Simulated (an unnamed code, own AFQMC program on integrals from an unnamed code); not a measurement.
# Br2+ (doublet): quantum Monte Carlo beside coupled cluster, cc-pVDZ, part 2 of 3

unnamed code, Gaussian basis, and an in-house AFQMC program on its integrals; all values are calculated; cc-pVDZ, frozen cores.

**11. Phaseless AFQMC, single-determinant trial on ROHF**

It reads the integrals that the CCSD(T) run on this determinant wrote.

Started as:

```
afqmc ham --method phaseless --trial hf --walkers 120 --populations 1 --least-time 40 --time-step 0.005 --steps-per-block 20 --equilibration-blocks 112 --max-blocks 600 --target-error 0.00129 --factor-cut 1e-05 --start spin_pure --seed 8244 --taylor-order 6
```

Output:

```text
orbitals 26  electrons 7 6  factors 187 of 630
reference energy -5144.37218803 Eh
CCSD correlation -0.25058976 Eh in 9 cycles, weight of the determinant in the CISD state 0.8800
energy of the start -5144.372200 Eh
 block  time / (1/Eh)  mean weight  energy / Eh
     1     0.100  1.0016  -5144.424296
     2     0.200  1.0025  -5144.465783
     3     0.300  1.0028  -5144.497130
     4     0.400  1.0022  -5144.510127
     5     0.500  1.0003  -5144.538510
     6     0.600  0.9997  -5144.531569
     7     0.700  0.9995  -5144.564692
     8     0.800  1.0009  -5144.571102
     9     0.900  1.0003  -5144.572035
    10     1.000  1.0003  -5144.585878
    18     1.800  1.0001  -5144.598685
    35     3.500  1.0005  -5144.618007
    52     5.200  0.9993  -5144.591274
    69     6.900  1.0003  -5144.640183
    86     8.600  1.0014  -5144.608155
   103    10.300  1.0005  -5144.619967
   120    12.000  1.0005  -5144.616975
   137    13.700  0.9979  -5144.610938
   154    15.400  0.9983  -5144.616146
   171    17.100  1.0011  -5144.636254
   188    18.800  0.9983  -5144.606941
   205    20.500  0.9992  -5144.615018
   222    22.200  1.0007  -5144.680164
   239    23.900  0.9992  -5144.662837
   256    25.600  0.9999  -5144.621262
   273    27.300  0.9991  -5144.603680
   290    29.000  0.9987  -5144.636877
   307    30.700  1.0021  -5144.615777
   324    32.400  0.9996  -5144.618688
   341    34.100  1.0003  -5144.640177
   358    35.800  0.9979  -5144.616559
   375    37.500  0.9979  -5144.614889
   392    39.200  0.9993  -5144.662321
   409    40.900  0.9998  -5144.617823
   426    42.600  0.9957  -5144.625731
   443    44.300  1.0009  -5144.622036
   460    46.000  1.0005  -5144.634393
   477    47.700  0.9985  -5144.599512
   494    49.400  0.9998  -5144.637517
   511    51.100  1.0000  -5144.626605
   528    52.800  1.0010  -5144.631052
   545    54.500  0.9963  -5144.598676
   562    56.200  0.9976  -5144.644890
   579    57.900  1.0005  -5144.639356
   596    59.600  0.9992  -5144.620255
   613    61.300  1.0011  -5144.605021
   630    63.000  1.0008  -5144.622400
   647    64.700  1.0003  -5144.633892
   664    66.400  1.0011  -5144.605567
   681    68.100  0.9973  -5144.603616
   698    69.800  1.0004  -5144.651036
blocks merged  error / Eh  count
     1  0.000709  600
     2  0.000945  300
     4  0.001224  150
     8  0.001514  75
    16  0.001581  37
    32  0.001732  18
    64  0.001771  9
energy -5144.625498 +/- 0.001732 Eh
```

Energy -139992.3915 ± 0.0471 eV. Caveats: constraint bias not in the error; other roots.

**12. Free-projection AFQMC, CISD trial on ROHF**

It reads the integrals that the CCSD(T) run on this determinant wrote.

Started as:

```
afqmc ham --method free --trial cisd --walkers 60 --time-step 0.03 --max-blocks 80 --target-error 0.00043 --factor-cut 1e-05 --seed 1549 --times 0,0.21,0.42,0.81,1.2,1.8,2.4,3 --taylor-order 8
```

Output:

```text
orbitals 26  electrons 7 6  factors 187 of 630
reference energy -5144.37218803 Eh
CCSD correlation -0.25058976 Eh in 9 cycles, weight of the determinant in the CISD state 0.8800
repeat  energy at the last time / Eh  error
    10  -5144.632284  0.000913
    20  -5144.632107  0.000861
    30  -5144.632193  0.000675
    40  -5144.632655  0.000585
    50  -5144.632646  0.000490
    60  -5144.632269  0.000445
    70  -5144.632227  0.000402
time / (1/Eh)  energy / Eh  error  mean overlap
  0.00  -5144.622621  0.000198  1.1363
  0.21  -5144.626741  0.000237  1.1394
  0.42  -5144.628815  0.000254  1.1382
  0.81  -5144.630382  0.000275  1.1494
  1.20  -5144.631435  0.000330  1.1523
  1.80  -5144.632090  0.000373  1.1494
  2.40  -5144.631945  0.000460  1.1577
  3.00  -5144.632103  0.000413  1.1647
energy -5144.632103 +/- 0.000413 Eh
```

Energy -139992.5712 ± 0.0112 eV. Caveats: remainder of the start not in the error; other roots.

**13. Phaseless AFQMC, first-order trial on ROHF (settings varied)**

It reads the integrals that the CCSD(T) run on this determinant wrote.

Started as:

```
afqmc ham --method phaseless --trial mp1 --walkers 20 --populations 1 --least-time 40 --time-step 0.005 --steps-per-block 25 --equilibration-blocks 24 --max-blocks 480 --target-error 0.00086 --factor-cut 1e-05 --start spin_pure --seed 4031 --taylor-order 6
```

Output:

```text
orbitals 26  electrons 7 6  factors 187 of 630
reference energy -5144.37218803 Eh
CCSD correlation -0.25058976 Eh in 9 cycles, weight of the determinant in the CISD state 0.8800
energy of the start -5144.601850 Eh
 block  time / (1/Eh)  mean weight  energy / Eh
     1     0.125  1.0002  -5144.602251
     2     0.250  1.0012  -5144.605650
     3     0.375  1.0029  -5144.609824
     4     0.500  0.9964  -5144.612236
     5     0.625  0.9974  -5144.612791
     6     0.750  1.0028  -5144.613753
     7     0.875  1.0026  -5144.614311
     8     1.000  1.0002  -5144.614567
     9     1.125  1.0012  -5144.625896
    10     1.250  0.9998  -5144.636100
    17     2.125  1.0004  -5144.624842
    25     3.125  0.9983  -5144.620909
    33     4.125  1.0010  -5144.636578
    41     5.125  1.0022  -5144.621784
    49     6.125  1.0001  -5144.627650
    57     7.125  1.0002  -5144.629314
    65     8.125  1.0008  -5144.629593
    73     9.125  0.9986  -5144.626646
    81    10.125  0.9970  -5144.650629
    89    11.125  1.0007  -5144.620095
    97    12.125  0.9960  -5144.626748
   105    13.125  0.9984  -5144.626603
   113    14.125  0.9984  -5144.618436
   121    15.125  1.0041  -5144.625674
   129    16.125  1.0008  -5144.637780
   137    17.125  0.9981  -5144.622061
   145    18.125  0.9983  -5144.627069
   153    19.125  1.0028  -5144.634247
   161    20.125  0.9991  -5144.622403
   169    21.125  1.0004  -5144.622180
   177    22.125  0.9996  -5144.627654
   185    23.125  0.9986  -5144.635640
   193    24.125  0.9993  -5144.642264
   201    25.125  0.9989  -5144.618155
   209    26.125  0.9990  -5144.635239
   217    27.125  0.9998  -5144.624032
   225    28.125  1.0000  -5144.629153
   233    29.125  1.0001  -5144.623984
   241    30.125  0.9994  -5144.647085
   249    31.125  1.0002  -5144.631037
   257    32.125  1.0025  -5144.640978
   265    33.125  1.0013  -5144.635192
   273    34.125  1.0016  -5144.628375
   281    35.125  1.0024  -5144.623537
   289    36.125  1.0011  -5144.622741
   297    37.125  1.0039  -5144.635186
   305    38.125  1.0011  -5144.625082
   313    39.125  0.9996  -5144.620616
   321    40.125  1.0000  -5144.627579
   329    41.125  0.9997  -5144.626758
   337    42.125  1.0029  -5144.622132
blocks merged  error / Eh  count
     1  0.000409  320
     2  0.000526  160
     4  0.000622  80
     8  0.000678  40
    16  0.000816  20
    32  0.000956  10
energy -5144.629393 +/- 0.000816 Eh
```

Energy -139992.4975 ± 0.0222 eV. Caveats: constraint bias not in the error; other roots.

**14. Free-projection AFQMC, single-determinant trial on ROHF (settings varied)**

It reads the integrals that the CCSD(T) run on this determinant wrote.

Started as:

```
afqmc ham --method free --trial hf --walkers 100 --time-step 0.08 --max-blocks 5 --target-error 0.00086 --factor-cut 1e-05 --seed 1620 --times 0.0,0.48,0.96,2.0,3.04,4.0 --taylor-order 8
```

Output:

```text
orbitals 26  electrons 7 6  factors 187 of 630
reference energy -5144.37218803 Eh
CCSD correlation -0.25058976 Eh in 9 cycles, weight of the determinant in the CISD state 0.8800
Error: the cluster equations did not converge
```

Hardware: 1 thread of Arm Neoverse V1, shared host.

No energy. The run doesn't count as converged. Caveats: other roots.

**15. CCSD(T) on UHF**

File in.yaml:

```yaml
crystal:
  periodic: [false, false, false]
  atoms:
    - {symbol: Br, position_ang: [0.000000, 0.000000, 0.000000]}
    - {symbol: Br, position_ang: [0.000000, 0.000000, 2.191400]}
basis:
  gaussian: {orbitals: cc-pVDZ}
total_charge: 1
magnetization: {spin_polarized: true, initial_magnetization: 1}
correlation: {method: ccsd_t, electrons: outside_noble_gas, hamiltonian_folder: ham}
```

Started as:

```
dft run in.yaml --threads 1 --pin off --events-out ev --progress --plain --max-ram 1843MiB
```

Output, cut to the lines that bear on the results:

```text
Functional definition: HF
  name "HF"
  cite "Fock, Z. Phys. 61, 126 (1930) doi:10.1007/BF01340294"
  parent pbe
[...]
630 factors; integrals over basis functions are off by at most 1.4e-3 eV
[...]
mean field -139985.64316394 eV, -5144.3775005979 hartree, gradient 1.2e-6 eV, S^2 0.763405; 9 other end points of the search recorded, 0 dependent functions left out
[...]
reference -139985.64316394 eV, -5144.3775005979 hartree; 7, 6 occupied and 19, 20 virtual orbitals, 630 factors
second order -6.11770611 eV of doubles, -0.00000000 eV of singles
cycle   1  -6.68266405 eV  change   -1.5e-5 eV  update   1.3e-4
[...]
cycle   4  -6.68266081 eV  change   -9.1e-7 eV  update   5.3e-6
perturbative correction -0.20541378 eV, -0.0075488172 hartree
Total energy: -139992.53123853 eV, -5144.6306326703 hartree
```

Run time: 7.5 s. Hardware: 1 thread of Arm Neoverse V1, shared host.

From the report: ⟨S²⟩ of the determinant 0.763 (pure doublet: 0.75); correlation -6.8881 eV; T1 0.010; largest double amplitude 0.10.

This run also writes the integrals to the folder ham.

**16. CCSDT(Q) on UHF**

Changes to in.yaml since step 15:

```diff
@@ -9,2 +9,2 @@
 magnetization: {spin_polarized: true, initial_magnetization: 1}
-correlation: {method: ccsd_t, electrons: outside_noble_gas, hamiltonian_folder: ham}
+correlation: {method: ccsdt_q, electrons: outside_noble_gas}
```

Same command.

Output, cut to the lines that bear on the results:

```text
Functional definition: HF
  name "HF"
  cite "Fock, Z. Phys. 61, 126 (1930) doi:10.1007/BF01340294"
  parent pbe
[...]
1026 factors; integrals over basis functions are off by at most 1.3e-7 eV
[...]
mean field -139985.64334127 eV, -5144.3775071148 hartree, gradient 1.5e-6 eV, S^2 0.763405; 9 other end points of the search recorded, 0 dependent functions left out
[...]
reference -139985.64334127 eV, -5144.3775071148 hartree; 7, 6 occupied and 19, 20 virtual orbitals, 1026 factors
second order -6.11770027 eV of doubles, -0.00000000 eV of singles
cycle   1  -6.49158686 eV  change   -3.7e-1 eV  update   7.2e-2
[...]
cycle  13  -6.90599634 eV  change    2.8e-7 eV  update   1.3e-6
perturbative correction -0.02337094 eV, -0.0008588663 hartree
Total energy: -139992.57270856 eV, -5144.6321566657 hartree
```

Run time: 17 s. Hardware: 1 thread of Arm Neoverse V1, shared host.

From the report: ⟨S²⟩ of the determinant 0.763 (pure doublet: 0.75); correlation -6.9294 eV; T1 0.010; largest double amplitude 0.11.

**17. CCSD(T) on UHF**

File in.yaml:

```yaml
crystal:
  periodic: [false, false, false]
  atoms:
    - {symbol: Br, position_ang: [0.000000, 0.000000, 0.000000]}
    - {symbol: Br, position_ang: [0.000000, 0.000000, 2.191400]}
basis:
  gaussian: {orbitals: def2-TZVPP}
total_charge: 1
magnetization: {spin_polarized: true, initial_magnetization: 1}
correlation: {method: ccsd_t, electrons: outside_noble_gas}
```

Same command.

Output, cut to the lines that bear on the results:

```text
Functional definition: HF
  name "HF"
  cite "Fock, Z. Phys. 61, 126 (1930) doi:10.1007/BF01340294"
  parent pbe
[...]
653 factors; integrals over basis functions are off by at most 1.0e-3 eV
[...]
mean field -139987.60009893 eV, -5144.4494166322 hartree, gradient 1.7e-6 eV, S^2 0.772087; 9 other end points of the search recorded, 0 dependent functions left out
[...]
reference -139987.60009893 eV, -5144.4494166322 hartree; 7, 6 occupied and 61, 62 virtual orbitals, 653 factors
second order -8.36618529 eV of doubles, -0.00000000 eV of singles
cycle   1  -9.10992431 eV  change   -3.0e-1 eV  update   1.3e-2
[...]
cycle   7  -9.12082739 eV  change   -4.9e-6 eV  update   4.7e-6
perturbative correction -0.43168751 eV, -0.0158642236 hartree
Total energy: -139997.15261383 eV, -5144.8004650799 hartree
```

Run time: 20 s. Hardware: 1 thread of Arm Neoverse V1, shared host; peak memory 0.28 GiB.

From the report: ⟨S²⟩ of the determinant 0.772 (pure doublet: 0.75); correlation -9.5525 eV; T1 0.013; largest double amplitude 0.09.

**18. CCSD(T) on UHF**

Changes to in.yaml since step 17:

```diff
@@ -6,3 +6,3 @@
 basis:
-  gaussian: {orbitals: def2-TZVPP}
+  gaussian: {orbitals: "def2-QZVPP.json"}
 total_charge: 1
```

Launched as before.

Output, cut to the lines that bear on the results:

```text
Functional definition: HF
  name "HF"
  cite "Fock, Z. Phys. 61, 126 (1930) doi:10.1007/BF01340294"
  parent pbe
[...]
1194 factors; integrals over basis functions are off by at most 5.9e-4 eV
[...]
mean field -139990.34316662 eV, -5144.5502225108 hartree, gradient 4.9e-6 eV, S^2 0.772778; 10 other end points of the search recorded, 0 dependent functions left out
[...]
reference -139990.34316662 eV, -5144.5502225108 hartree; 7, 6 occupied and 143, 144 virtual orbitals, 1194 factors
second order -9.23363360 eV of doubles, -0.00000000 eV of singles
cycle   1  -9.88628809 eV  change   -9.3e-1 eV  update   1.9e-2
[...]
cycle   8  -9.90871684 eV  change   -2.5e-6 eV  update   2.0e-6
perturbative correction -0.50554115 eV, -0.0185782947 hartree
Total energy: -140000.75742462 eV, -5144.9329394331 hartree
```

Run time: 1.9 min. Hardware: 1 thread of Arm Neoverse V1, shared host; peak memory 1.6 GiB.

From the report: ⟨S²⟩ of the determinant 0.773 (pure doublet: 0.75); correlation -10.4143 eV; T1 0.013; largest double amplitude 0.08.

(Continued in part 3 of 3.)
